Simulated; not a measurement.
# AsH₄− (singlet): one geometry, many settings at a displaced geometry (v2)

What do other methods and options give for AsH₄− (singlet) at this geometry, and how long do they take?

Method: the settings change from run to run; program: unnamed code, Gaussian basis.

12 further runs of the same task are left out: 4 that didn't finish, 8 set aside as unsound or not needed.

## Step 1: What is computed

The geometry is a PBE0/def2-TZVPD stationary point (not a proven minimum) with its atoms shifted at random (size 0.100 Å). No spin-orbit coupling is included. The filled d shell of As may be among the frozen orbitals whatever the setting's name suggests; the logs give the count.

5 atoms, charge -1, spin multiplicity 1.

Atoms are counted from 1 here; the program's logs count them from 0.

Bond lengths: As1–H3 1.597 Å, As1–H4 1.465 Å. Angles: H3–As1–H4 93.1°.

Coordinates:

```xyz
5
charge -1, multiplicity 1
As    0.03665    0.00247    0.00057
H    -0.37455    0.01084    1.84214
H    -1.05737   -1.16102    0.00398
H    -0.97426    1.06259    0.02220
H    -0.31788   -0.09598   -1.91066
```

## Step 2: HF/aug-cc-pVDZ

File in.yaml:

```yaml
crystal:
  periodic: [false, false, false]
  atoms:
    - {symbol: As, position_ang: [0.036647, 0.002470, 0.000570]}
    - {symbol: H, position_ang: [-0.374551, 0.010843, 1.842135]}
    - {symbol: H, position_ang: [-1.057365, -1.161018, 0.003983]}
    - {symbol: H, position_ang: [-0.974256, 1.062590, 0.022197]}
    - {symbol: H, position_ang: [-0.317880, -0.095983, -1.910658]}
basis:
  gaussian: {orbitals: aug-cc-pVDZ}
total_charge: -1
magnetization: {spin_polarized: false}
hamiltonian: {xc: hf}
output: {orbitals: {seedname: orbitals}}
```

The run is started by

```
$ dft run in.yaml --threads 1 --pin off --events-out ev --progress --plain --max-ram 2393MiB
```

Standard output:

```text
Functional definition: HF
  name "HF"
  cite "Fock, Z. Phys. 61, 126 (1930) doi:10.1007/BF01340294"
  parent pbe
  exchange = exact_x
  correlation = 0
758 factors; integrals over basis functions are off by at most 9.6e-4 eV
mean field evaluation 1: about -60853.9638 eV, gradient 1.5e1 eV
mean field evaluation 2: about -60853.9694 eV, gradient 1.5e1 eV
mean field evaluation 4: about -60855.0515 eV, gradient 1.5e0 eV
mean field evaluation 8: about -60855.0739 eV, gradient 1.2e-1 eV
mean field -60855.07427695 eV, -2236.3827306269 hartree, gradient 1.3e-5 eV, S^2 0.000000; 0 other end points of the search recorded, 0 dependent functions left out
reference -60855.07427695 eV, -2236.3827306269 hartree; 19, 19 occupied and 53, 53 virtual orbitals, 758 factors
Total energy: -60855.07427695 eV, -2236.3827306269 hartree
```

Wall time 0.93 s (1 thread of Arm Neoverse V1, shared host).

## Step 3: HF/def2-mTZVP

Changes to in.yaml since step 2:

```diff
@@ -9,5 +9,5 @@
 basis:
-  gaussian: {orbitals: aug-cc-pVDZ}
+  gaussian: {orbitals: def2-mTZVP}
 total_charge: -1
-magnetization: {spin_polarized: false}
+magnetization: {spin_polarized: true, initial_magnetization: 0}
 hamiltonian: {xc: hf}
```

The command is unchanged.

Standard output:

```text
Functional definition: HF
  name "HF"
  cite "Fock, Z. Phys. 61, 126 (1930) doi:10.1007/BF01340294"
  parent pbe
  exchange = exact_x
  correlation = 0
521 factors; integrals over basis functions are off by at most 6.6e-4 eV
mean field evaluation 1: about -60854.4367 eV, gradient 1.2e1 eV
mean field evaluation 2: about -60854.4371 eV, gradient 1.2e1 eV
mean field evaluation 4: about -60855.4457 eV, gradient 1.4e0 eV
mean field evaluation 8: about -60855.4653 eV, gradient 2.0e-3 eV
mean field -60855.46528982 eV, -2236.3971000848 hartree, gradient 8.9e-6 eV, S^2 0.000000; 0 other end points of the search recorded, 0 dependent functions left out
reference -60855.46528982 eV, -2236.3971000848 hartree; 19, 19 occupied and 29, 29 virtual orbitals, 521 factors
Total energy: -60855.46528982 eV, -2236.3971000848 hartree
```

Wall time 0.48 s (1 thread of Arm Neoverse V1, shared host).

From the report: ⟨S²⟩ of the determinant 0.000 (pure singlet: 0.00).

## Step 4: CASSCF(18,10)/6-31G*

Changes to in.yaml since step 3:

```diff
@@ -9,6 +9,5 @@
 basis:
-  gaussian: {orbitals: def2-mTZVP}
+  gaussian: {orbitals: "6-31G*"}
 total_charge: -1
-magnetization: {spin_polarized: true, initial_magnetization: 0}
-hamiltonian: {xc: hf}
-output: {orbitals: {seedname: orbitals}}
+correlation: {active_space: {window: {electrons: 18, orbitals: 10}}}
+output: {forces: true}
```

Same command.

Standard output, shortened:

```text
Functional definition: HF
  name "HF"
  cite "Fock, Z. Phys. 61, 126 (1930) doi:10.1007/BF01340294"
  parent pbe
[...]
460 factors; integrals over basis functions are off by at most 6.1e-4 eV
[...]
mean field -60847.15622408 eV, -2236.0917475512 hartree, gradient 2.8e-6 eV, S^2 0.000000; 0 other end points of the search recorded, 0 dependent functions left out
reference -60847.15622408 eV, -2236.0917475512 hartree; 19, 19 occupied and 24, 24 virtual orbitals, 460 factors
state -60847.66581386 eV, -2236.1104746302 hartree
[...]
Total energy: -60847.66581386 eV, -2236.1104746302 hartree
Atom 0 at     0.036647     0.002470     0.000570 Å, force    -1.308317    -1.972867     0.068653 eV/Å
Atom 1 at    -0.374551     0.010843     1.842135 Å, force     0.382141     0.040788    -0.042486 eV/Å
Atom 2 at    -1.057365    -1.161018     0.003983 Å, force     1.152345     0.757261     0.019956 eV/Å
Atom 3 at    -0.974256     1.062590     0.022197 Å, force    -0.506716     0.975985    -0.226293 eV/Å
Atom 4 at    -0.317880    -0.095983    -1.910658 Å, force     0.280547     0.198834     0.180169 eV/Å
Dipole moment:     0.186360     0.086455    -0.005978 e Å
```

Wall time 2.3 s (1 thread of Arm Neoverse V1, shared host).

From the report: 100 determinants; active occupations 2.00, 2.00, 2.00, 2.00, 2.00, 2.00, 2.00, 2.00, 1.96, 0.05.

## Step 5: CISD/def2-mTZVP

Changes to in.yaml since step 4:

```diff
@@ -9,5 +9,4 @@
 basis:
-  gaussian: {orbitals: "6-31G*"}
+  gaussian: {orbitals: def2-mTZVP}
 total_charge: -1
-correlation: {active_space: {window: {electrons: 18, orbitals: 10}}}
-output: {forces: true}
+correlation: {active_space: {ras: {orbitals: [5, 0, 29], electrons: 10, max_holes: 2, max_particles: 2}, fixed_orbitals: true}}
```

Launched as before.

Standard output:

```text
Functional definition: HF
  name "HF"
  cite "Fock, Z. Phys. 61, 126 (1930) doi:10.1007/BF01340294"
  parent pbe
  exchange = exact_x
  correlation = 0
521 factors; integrals over basis functions are off by at most 6.6e-4 eV
mean field evaluation 1: about -60854.4367 eV, gradient 1.7e1 eV
mean field evaluation 2: about -60854.4371 eV, gradient 1.7e1 eV
mean field evaluation 4: about -60855.4459 eV, gradient 1.9e0 eV
mean field evaluation 8: about -60855.4653 eV, gradient 2.8e-3 eV
mean field -60855.46528982 eV, -2236.3971000848 hartree, gradient 3.4e-6 eV, S^2 0.000000; 0 other end points of the search recorded, 0 dependent functions left out
reference -60855.46528982 eV, -2236.3971000848 hartree; 19, 19 occupied and 29, 29 virtual orbitals, 521 factors
state -60859.47359935 eV, -2236.5444027434 hartree
Total energy: -60859.47359935 eV, -2236.5444027434 hartree
```

It took 0.75 s on 1 thread of Arm Neoverse V1, shared host.

From the report: 29,436 determinants.

## Step 6: BCCD on UHF/def2-SVP

Changes to in.yaml since step 5:

```diff
@@ -9,4 +9,6 @@
 basis:
-  gaussian: {orbitals: def2-mTZVP}
+  gaussian: {orbitals: def2-SVP}
 total_charge: -1
-correlation: {active_space: {ras: {orbitals: [5, 0, 29], electrons: 10, max_holes: 2, max_particles: 2}, fixed_orbitals: true}}
+magnetization: {spin_polarized: true, initial_magnetization: 0}
+correlation: {method: bccd, electrons: outside_noble_gas, diis_vectors: 1}
+output: {forces: true}
```

The command is unchanged.

Standard output, shortened:

```text
Functional definition: HF
  name "HF"
  cite "Fock, Z. Phys. 61, 126 (1930) doi:10.1007/BF01340294"
  parent pbe
[...]
521 factors; integrals over basis functions are off by at most 1.3e-3 eV
[...]
mean field -60847.98052490 eV, -2236.1220400477 hartree, gradient 5.2e-6 eV, S^2 0.000000; 2 other end points of the search recorded, 0 dependent functions left out
14 core orbitals not correlated: weight in the atoms' cores, before any rotation towards them, 1.000 or more for the frozen orbitals, at most 0.000 for the correlated occupied ones
reference -60847.98052490 eV, -2236.1220400477 hartree; 5, 5 occupied and 33, 33 virtual orbitals, 521 factors
second order -4.16154302 eV of doubles, -0.00000000 eV of singles
cycle   1  -4.82171977 eV  change   -6.6e-1 eV  update   6.8e-2
[...]
cycle  16  -5.07441879 eV  change   -3.3e-7 eV  update   7.4e-7
[...]
Total energy: -60853.05494370 eV, -2236.3085214988 hartree
Atom 0 at     0.036647     0.002470     0.000570 Å, force    -1.030624    -1.906481     0.072403 eV/Å
Atom 1 at    -0.374551     0.010843     1.842135 Å, force     0.421409     0.039927    -0.298117 eV/Å
Atom 2 at    -1.057365    -1.161018     0.003983 Å, force     0.955755     0.690919     0.006172 eV/Å
Atom 3 at    -0.974256     1.062590     0.022197 Å, force    -0.653777     0.979204    -0.213253 eV/Å
Atom 4 at    -0.317880    -0.095983    -1.910658 Å, force     0.307238     0.196431     0.432795 eV/Å
Dipole moment:     0.238687     0.079788     0.076014 e Å
```

Wall time 3.8 s (1 thread of Arm Neoverse V1, shared host).

From the report: ⟨S²⟩ of the determinant 0.000 (pure singlet: 0.00); correlation -5.0744 eV; largest double amplitude 0.11.

## Step 7: CCSD(T) on UHF/6-31G*

Changes to in.yaml since step 6:

```diff
@@ -9,6 +9,6 @@
 basis:
-  gaussian: {orbitals: def2-SVP}
+  gaussian: {orbitals: "6-31G*"}
 total_charge: -1
 magnetization: {spin_polarized: true, initial_magnetization: 0}
-correlation: {method: bccd, electrons: outside_noble_gas, diis_vectors: 1}
+correlation: {method: ccsd_t, electrons: all, diis_vectors: 12}
 output: {forces: true}
```

Launched as before.

Standard output, shortened:

```text
Functional definition: HF
  name "HF"
  cite "Fock, Z. Phys. 61, 126 (1930) doi:10.1007/BF01340294"
  parent pbe
[...]
460 factors; integrals over basis functions are off by at most 6.1e-4 eV
[...]
mean field -60847.15622408 eV, -2236.0917475512 hartree, gradient 1.9e-6 eV, S^2 0.000000; 1 other end points of the search recorded, 0 dependent functions left out
reference -60847.15622408 eV, -2236.0917475512 hartree; 19, 19 occupied and 24, 24 virtual orbitals, 460 factors
second order -9.16739761 eV of doubles, -0.00000000 eV of singles
cycle   1  -8.95241968 eV  change    2.1e-1 eV  update   8.0e-2
[...]
cycle  13  -9.40135097 eV  change    3.3e-8 eV  update   5.8e-7
perturbative correction -0.20467597 eV, -0.0075217031 hartree
[...]
Total energy: -60856.76225102 eV, -2236.4447625299 hartree
Atom 0 at     0.036647     0.002470     0.000570 Å, force    -0.517521    -1.870712     0.029048 eV/Å
Atom 1 at    -0.374551     0.010843     1.842135 Å, force     0.340982     0.038526    -0.014034 eV/Å
Atom 2 at    -1.057365    -1.161018     0.003983 Å, force     0.758224     0.440413     0.013045 eV/Å
Atom 3 at    -0.974256     1.062590     0.022197 Å, force    -0.832513     1.211972    -0.200631 eV/Å
Atom 4 at    -0.317880    -0.095983    -1.910658 Å, force     0.250827     0.179801     0.172572 eV/Å
Dipole moment:     0.140525     0.075746     0.067829 e Å
```

Wall time 22 s (1 thread of Arm Neoverse V1, shared host); peak memory 0.25 GiB.

From the report: ⟨S²⟩ of the determinant 0.000 (pure singlet: 0.00); correlation -9.6060 eV; T1 0.010; largest double amplitude 0.14.

## Step 8: The runs in one table

Where basis and cores are those of an earlier RCCSDT(Q)/aug-cc-pVDZ run (-60860.9297 eV), and the state is the same kind, the miss against it is given.

| level | correlated | functions | energy (eV) | from RCCSDT(Q) (meV) | time |
| --- | --- | --- | --- | --- | --- |
| HF/aug-cc-pVDZ |  | 72 | -60855.0743 | 5855.4 | 0.93 s |
| HF/def2-mTZVP |  | 48 | -60855.4653 |  | 0.48 s |
| CASSCF(18,10)/6-31G* |  | 43 | -60847.6658 |  | 2.3 s |
| CISD/def2-mTZVP | outside noble gas | 48 | -60859.4736 |  | 0.75 s |
| BCCD on UHF/def2-SVP | outside noble gas | 52 | -60853.0549 |  | 3.8 s |
| CCSD(T) on UHF/6-31G* | all | 43 | -60856.7623 |  | 22 s |

## Step 9: What came out

| quantity | value |
| --- | --- |
| runs | 6 |
| quickest | HF/def2-mTZVP, 0.48 s |
| slowest | CCSD(T) on UHF/6-31G*, 22 s |

In words: Total energies in different bases, with other cores or another treatment of relativity can't be set against each other. CCSD(T) on UHF/6-31G* took 46 times as long as HF/def2-mTZVP; the jobs differ in more than the method. Hartree-Fock, CASSCF and CASCI lack dynamic correlation by design.
